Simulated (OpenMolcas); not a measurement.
# Ag⁴⁺ among point charges: CASSCF and CASPT2 levels and susceptibility, part 2 of 2

How does a field of 6 point charges split the states of Ag⁴⁺, and what χT follows?

OpenMolcas 26.06; ANO-RCC-VTZP, DKH2, active space 7 electrons in 5 orbitals (4d), orbitals: per spin and parity. Surroundings: 6 point charges of -1.7 e arranged as an octahedron (Oh), 2.21 Å from the ion. Earlier steps stand in the parts before.

## Step 6: CASPT2: IPEA 0.25, imaginary shift 0.1 (closed shells correlated: 4s 4p)

a.inp reads:

```
>>> COPY JOB001 $Project.JobIph
&CASPT2
Multistate=10 1 2 3 4 5 6 7 8 9 10
NoMult
Frozen=8 6
IPEA=0.25
Imaginary=0.1
MaxIter=60
WThr=0.0 0.3 0.05
PrWF=0.5
NoMix
>>> COPY JOB002 $Project.JobIph
&CASPT2
Multistate=40 1 2 3 4 5 6 7 8 9 10 11 12 13 14 15 16 17 18 19 20 21 22
23 24 25 26 27 28 29 30 31 32 33 34 35 36 37 38 39 40
NoMult
Frozen=8 6
IPEA=0.25
Imaginary=0.1
MaxIter=60
WThr=0.0 0.3 0.05
PrWF=0.5
NoMix
```

Log:

```text
Orbital specifications:
      -----------------------

      Symmetry species                           1   2
                                                ag  au
      Frozen orbitals                            8   6
      Inactive orbitals                          1   3
      Active orbitals                            5   0
      Secondary orbitals                        22  23
      Deleted orbitals                           0   0
      Number of basis functions                 36  32
Type of calculation                        SS-CASPT2
      Fock operator                              state-specific
      IPEA shift                                 0.25
      Real shift                                 0.00
      Imaginary shift                            0.10
      The input orbitals will be transformed to quasi-canonical
Reference energy:       -5317.6968045530
      E2 (Non-variational):      -0.3936723136
      Shift correction:          -0.0000753438
      E2 (Variational):          -0.3937476574
      Total energy:           -5318.0905522104
      Residual norm:              0.0000007086
      Reference weight:           0.95309
      Contributions to the CASPT2 correlation energy
      Active & Virtual Only:         -0.1281533678
      One Inactive Excited:          -0.1875414466
      Two Inactive Excited:          -0.0779774992
Reference energy:       -5317.6968045530
      E2 (Non-variational):      -0.3932397792
      Shift correction:          -0.0000749300
      E2 (Variational):          -0.3933147091
      Total energy:           -5318.0901192621
      Residual norm:              0.0000007108
      Reference weight:           0.95322
      Contributions to the CASPT2 correlation energy
      Active & Virtual Only:         -0.1279431978
      One Inactive Excited:          -0.1873864843
      Two Inactive Excited:          -0.0779100971
::    CASPT2 Root  1     Total energy:  -5318.09055221
::    CASPT2 Root  2     Total energy:  -5318.09011926
::    CASPT2 Root  3     Total energy:  -5318.09014042
::    CASPT2 Root  4     Total energy:  -5318.07949165
::    CASPT2 Root  5     Total energy:  -5318.08012732
::    CASPT2 Root  6     Total energy:  -5318.08008166
::    CASPT2 Root  7     Total energy:  -5318.06742628
::    CASPT2 Root  8     Total energy:  -5318.02295821
::    CASPT2 Root  9     Total energy:  -5318.02325465
::    CASPT2 Root 10     Total energy:  -5318.02316623
Orbital specifications:
      -----------------------

      Symmetry species                           1   2
                                                ag  au
      Frozen orbitals                            8   6
      Inactive orbitals                          1   3
      Active orbitals                            5   0
      Secondary orbitals                        22  23
      Deleted orbitals                           0   0
      Number of basis functions                 36  32
Type of calculation                        SS-CASPT2
      Fock operator                              state-specific
      IPEA shift                                 0.25
      Real shift                                 0.00
      Imaginary shift                            0.10
      The input orbitals will be transformed to quasi-canonical
Reference energy:       -5317.6160339489
      E2 (Non-variational):      -0.4004490328
      Shift correction:          -0.0000766471
      E2 (Variational):          -0.4005256799
      Total energy:           -5318.0165596288
      Residual norm:              0.0000004335
      Reference weight:           0.95216
      Contributions to the CASPT2 correlation energy
      Active & Virtual Only:         -0.1319268410
      One Inactive Excited:          -0.1894249991
      Two Inactive Excited:          -0.0790971927
Reference energy:       -5317.6160339489
      E2 (Non-variational):      -0.4004082710
      Shift correction:          -0.0000765933
      E2 (Variational):          -0.4004848643
      Total energy:           -5318.0165188133
      Residual norm:              0.0000004328
      Reference weight:           0.95217
      Contributions to the CASPT2 correlation energy
      Active & Virtual Only:         -0.1319252291
      One Inactive Excited:          -0.1893858535
      Two Inactive Excited:          -0.0790971884
::    CASPT2 Root  1     Total energy:  -5318.01655963
::    CASPT2 Root  2     Total energy:  -5318.01651881
::    CASPT2 Root  3     Total energy:  -5318.01430477
::    CASPT2 Root  4     Total energy:  -5318.01432561
::    CASPT2 Root  5     Total energy:  -5318.01431828
::    CASPT2 Root  6     Total energy:  -5318.01330081
::    CASPT2 Root  7     Total energy:  -5318.01329904
::    CASPT2 Root  8     Total energy:  -5318.01357085
::    CASPT2 Root  9     Total energy:  -5318.00978838
::    CASPT2 Root 10     Total energy:  -5317.99915881
::    CASPT2 Root 11     Total energy:  -5317.99911709
::    CASPT2 Root 12     Total energy:  -5317.99891276
::    CASPT2 Root 13     Total energy:  -5317.98931908
::    CASPT2 Root 14     Total energy:  -5317.98920454
::    CASPT2 Root 15     Total energy:  -5317.98922746
::    CASPT2 Root 16     Total energy:  -5317.98873916
::    CASPT2 Root 17     Total energy:  -5317.98877152
::    CASPT2 Root 18     Total energy:  -5317.98889736
::    CASPT2 Root 19     Total energy:  -5317.98526784
::    CASPT2 Root 20     Total energy:  -5317.98549081
::    CASPT2 Root 21     Total energy:  -5317.98114575
::    CASPT2 Root 22     Total energy:  -5317.98107089
::    CASPT2 Root 23     Total energy:  -5317.98113817
::    CASPT2 Root 24     Total energy:  -5317.98063521
::    CASPT2 Root 25     Total energy:  -5317.98074963
::    CASPT2 Root 26     Total energy:  -5317.97872465
::    CASPT2 Root 27     Total energy:  -5317.97880353
::    CASPT2 Root 28     Total energy:  -5317.97880791
::    CASPT2 Root 29     Total energy:  -5317.93170757
::    CASPT2 Root 30     Total energy:  -5317.93150586
```

Time for this run: 5.3 s (1 thread, shared host).

SS-CASPT2: lowest energy less the reference's lowest, -0.3935 hartree; reference weights 0.946 to 0.954.

Spin-free states, with their symmetry labels:

| state | degeneracy | E (cm-1) | free-ion L (%) |
| --- | --- | --- | --- |
| 4T1 | 3 | 0 | F (100) |
| 4T2 | 3 | 2276 | F (100) |
| 4A2 | 1 | 5014 | F (100) |
| 4T1 | 3 | 14736 | P (100) |
| 2E | 2 | 16182 | G (80) |
| 2T2 | 3 | 16670 | G (97) |
| 2T1 | 3 | 16873 | G (90) |
| 2A1 | 1 | 17664 | G (100) |
| 2T1 | 3 | 20018 | P (67) |
| 2T1 | 3 | 22171 | H (94) |
| 2T2 | 3 | 22270 | H (87) |
| 2E | 2 | 23021 | H (87) |
| 2T1 | 3 | 23956 | H (64) |
| 2E | 2 | 24050 | D (93) |
| 2T2 | 3 | 24470 | D (87) |
| 2T1 | 3 | 34823 | F (99) |
| 2T2 | 3 | 34866 | F (99) |
| 2A2 | 1 | 35207 | F (100) |
| 2T2 | 3 | 55680 | D (99) |
| 2E | 2 | 55747 | D (100) |

With spin-orbit coupling:

| E (cm-1) | Degeneracy | Label | 2S+1 | g |
| --- | --- | --- | --- | --- |
| 0 | 2 | Γ6 | 4 | 4.98 4.98 4.98 |
| 590 | 4 | Γ8 | 4 |  |
| 1770 | 4 | Γ8 | 4 |  |
| 4100 | 2 | Γ7 | 4 | 1.52 1.52 1.52 |
| 5030 | 4 | Γ8 | 4 |  |
| 5230 | 2 | Γ6 | 4 | 2.99 2.99 2.99 |
| 6680 | 2 | Γ7 | 4 | 0.45 0.45 0.45 |
| 6900 | 4 | Γ8 | 4 |  |
| 9600 | 4 | Γ8 | 4 |  |
| 16240 | 4 | Γ8 | 4 |  |
| 16620 | 2 | Γ7 | 4 | 2.63 2.63 2.63 |
| 16660 | 4 | Γ8 | 4 |  |
| 17680 | 4 | Γ8 | 2 |  |
| 18510 | 4 | Γ8 | 2 |  |
| 18760 | 2 | Γ6 | 4 | 2.63 2.63 2.63 |
| 19290 | 2 | Γ6 | 2 | 3.60 3.60 3.60 |
| 21350 | 4 | Γ8 | 2 |  |
| 21500 | 2 | Γ7 | 2 | 2.33 2.33 2.33 |
| 21800 | 2 | Γ6 | 2 | 2.20 2.20 2.20 |
| 23260 | 4 | Γ8 | 2 |  |
| 24640 | 2 | Γ6 | 2 | 3.57 3.57 3.57 |
| 24720 | 2 | Γ7 | 2 | 3.58 3.58 3.58 |
| 24730 | 4 | Γ8 | 2 |  |
| 25740 | 4 | Γ8 | 2 |  |

Powder χT (cm³ K/mol): 2.34 at 2 K, 2.36 at 5 K, 2.40 at 10 K, 2.47 at 20 K, 2.69 at 50 K, 3.05 at 100 K, 3.40 at 150 K, 3.72 at 200 K, 3.98 at 250 K, 4.19 at 300 K.

A ligand-field fit to the states below 45000 cm-1 gives 10Dq = 2544 cm-1, B = 866 cm-1 and C = 4107 cm-1 (C/B = 4.74), with a deviation of 364 cm-1.

## Step 7: The methods side by side

A. CASSCF
B. SS-CASPT2, IPEA 0.25, imaginary shift 0.1 (closed shells correlated: 4s 4p)

| method | ground state | first state of that spin (cm-1) | first gap with spin-orbit (cm-1) | χT at 300 K |
| --- | --- | --- | --- | --- |
| A | 4T1 | 4T2 2090 | 546.2 | 4.28 |
| B | 4T1 | 4T2 2276 | 585.2 | 4.19 |

## Step 8: Summary of results

The summary covers parts 1 to 2.

```
                                            quantity                                                                        value
                                              method  SS-CASPT2, IPEA 0.25, imaginary shift 0.1 (closed shells correlated: 4s 4p)
                              spin-free ground state                                              4T1, 3-fold in its orbital part
first state of the same spin within the active space                                                             4T2 at 2280 cm⁻¹
                                        lowest level                                              2-fold Γ6, g = 4.98, 4.98, 4.98
                                          next level                                                                   585.2 cm⁻¹
                                         χT at 300 K                                                               4.19 cm³ K/mol
                           effective moment at 300 K                                                                      5.79 μB
```

Cost by method:

| method | time of its own steps | time with the reference |
| --- | --- | --- |
| A. CASSCF | 9.3 s | 9.3 s |
| B. SS-CASPT2, IPEA 0.25, imaginary shift 0.1, +4s 4p | 5.3 s | 15 s |

Times are of one thread on a shared host.

**Reading.** The spin-free ground state (4T1) comes to 100 % from free-ion F terms and keeps the highest spin of the shell. χT at 300 K is 4.19, against 1.88 cm³ K/mol for the spin alone, so orbital moment adds to it. An active space of the d shell alone favours high spin; real ions in strong fields can be low spin. A ligand-field fit to the states below 45000 cm-1 gives 10Dq = 2544 cm-1, B = 866 cm-1 and C = 4107 cm-1 (C/B = 4.74), with a deviation of 364 cm-1. CASPT2 does not keep the components of a term degenerate, and the means are used. The field of point charges can differ much from that of real complexes. With metal d orbitals alone active, the gaps between spin states are rough; where two lie within a few thousand cm-1, their order is open. Point charges carry no covalency, so the field is a model and not that of real ligands.

Time and hardware: of two timed runs behind this, the shorter needed 5.3 s of wall time and the longer 9.3 s, on one thread (processor not recorded). Launch command: `OMP_NUM_THREADS=1 MOLCAS_MEM=1689 MOLCAS_PROJECT=a pymolcas a.inp > a.log`.
